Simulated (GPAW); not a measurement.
Runs of GPAW 26.7.0 on GaGe. Symmetry: F-43m, No. 216, cubic system. The conventional cell has a = 5.796 Å, b = 5.796 Å, c = 5.796 Å, α = 90.00°, β = 90.00°, γ = 90.00°. Around Ge (site symmetry -43m) lie 4 Ga at 2.51 Å. Around Ga (site symmetry -43m) lie 4 Ge at 2.51 Å. The cell comes from a database or a generator and needn't be the stable form of this composition.

```tsv
task	level	potentials or basis	cell	k mesh	cutoff (eV)	smearing	band path	band points	convergence	supercell	supercell k mesh	gap on the mesh (eV)	pressure (GPa)	relaxed volume (Å³/atom)
band structure	LDA	the program's PAW data sets (release 1.2.1) made for this functional, pw	as given	8 × 8 × 8	600	fermi-dirac 0.05 eV	GXWKGLUWLK,UX	80	-	-	-	-	-3.5	-
single point	PBE	GPAW PAW data sets (gpaw-data 1.2.1), pw	as given	8 × 8 × 8	600	gaussian 0.05 eV	-	-	-	-	-	none	0.8	-
phonons	PBE	GPAW PAW data sets (gpaw-data 1.2.1), pw	relaxed	6 × 6 × 6	510	fermi-dirac 0.05 eV	-	-	density=1e-06 eigenstates=1e-09	1 × 1 × 1	6 × 6 × 6	none	0.0	-
single point	PBE	GPAW PAW data sets (gpaw-data 1.2.1), pw	as given	8 × 8 × 8	600	gaussian 0.02 eV	-	-	-	-	-	none	0.8	-
relaxation of cell and atoms	PBEsol+D3(BJ)	PAW data sets generated in the run's folder for this functional, pw	relaxed	8 × 8 × 8	600	fermi-dirac 0.05 eV	-	-	density=1e-05 forces=0.0001	-	-	none	0.0	22.86
single point	PBE	GPAW PAW data sets (gpaw-data 1.2.1), pw	as given	8 × 8 × 8	600	fermi-dirac 0.05 eV	-	-	-	-	-	none	0.8	-
relaxation of cell and atoms	PBEsol+D4	PAW data sets generated in the run's folder for this functional, pw	relaxed	8 × 8 × 8	600	fermi-dirac 0.05 eV	-	-	density=1e-05 forces=0.0001	-	-	none	0.0	(a)
relaxation of cell and atoms	PBEsol	PAW data sets generated in the run's folder for this functional, pw	relaxed	8 × 8 × 8	600	fermi-dirac 0.05 eV	-	-	density=1e-05 forces=0.0001	-	-	none	0.1	23.49
```

Alike in all rows: no spin polarisation.

Problem. Estimate the missing entries.

Solution. (a) 23.02.

Caveats: the real-space grid changes only in steps as the cell moves (some runs); pairwise dispersion overbinds metals, which lowers pressure and volume (some runs); the cutoff is short for stress and forces, so pressures can be off by a GPa or more (some runs).

A k mesh can miss the band edges, and the runs leave out spin-orbit coupling on Ga, Ge.

A gap of «none» marks a metal or a gap under the smearing width.

Not every run made on this cell is shown here.

Wall times: PBE single point (3 runs, 2 atoms), 7.7 to 8.2 s each; LDA band structure (2 atoms), 24 s; PBEsol cell relaxation (2 atoms), 24 s; PBEsol+D3(BJ) cell relaxation (2 atoms), 31 s; PBE phonon run, 42 s; PBEsol+D4 cell relaxation (2 atoms), 58 s. They ran on one thread of AMD EPYC 7R43 (Zen 3) or Arm Neoverse V2. Each time covers all that its run computed. The hosts were shared, so the times are rough.
